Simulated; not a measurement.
## Nb3Ru: elastic constants with PBEsol

Crystal: Nb3Ru.

```
Ru Nb
1.0
     0.00000    3.23185    3.23185
     3.23185    0.00000    3.23185
     3.23185    3.23185    0.00000
Ru Nb
1 3
Direct
  0.00000 0.00000 0.00000
  0.50000 0.50000 0.50000
  0.75000 0.75000 0.75000
  0.25000 0.25000 0.25000
```

The cell comes from a database or a generator and needn't be the stable form of this composition.

```json
{
  "Program": "unnamed code",
  "Task": "elastic constants",
  "Functional": "PBEsol",
  "Potentials or basis": "built-in PAW",
  "Cutoff": "420 eV (not typed: the program's choice for these potentials)",
  "k mesh": "6 × 6 × 6",
  "Occupations": "fermi-dirac, width 0.05 eV",
  "Spin": "no spin polarisation",
  "Atoms under strain": "clamped"
}
```

* Pressure: -7.8 GPa
* Band gap on the k mesh: none (metal or under the smearing width)
* Clamped-ion elastic constants C11, C12, C44: 345, 114, 67 GPa
* Voigt bulk modulus: 191 GPa

Levels at points of the mesh, in eV from the Fermi level:
| k point | band 26 | band 27 | band 28 | band 29 | band 30 | band 31 |
| --- | --- | --- | --- | --- | --- | --- |
| (0.00, 0.00, 0.00) | -0.31 | -0.31 | -0.31 | 0.93 | 0.93 | 3.70 |
| (0.00, 0.00, -0.50) | -1.57 | -1.48 | -1.48 | 1.50 | 1.50 | 2.30 |
| (0.00, -0.50, -0.50) | -0.28 | 0.38 | 0.56 | 0.56 | 1.27 | 2.06 |

Elastic tensor in Voigt notation (GPa, ions clamped, in the Cartesian axes of the cell as first typed):
```
345 114 114   0   0   0
114 345 114   0   0   0
114 114 345   0   0   0
  0   0   0  67   0   0
  0   0   0   0  67   0
  0   0   0   0   0  67
```

Wall time 15 s on 2 threads of Arm Neoverse V2 (shared host), peak memory 0.4 GiB.

Caveat: the cell is more than 3 GPa from zero pressure, which shifts response properties; elastic constants of metals need much finer meshes, so these are rough; the PAW data sets come from PBE, with cores solved anew for the run's functional, which leaves a small shift of forces and pressure.
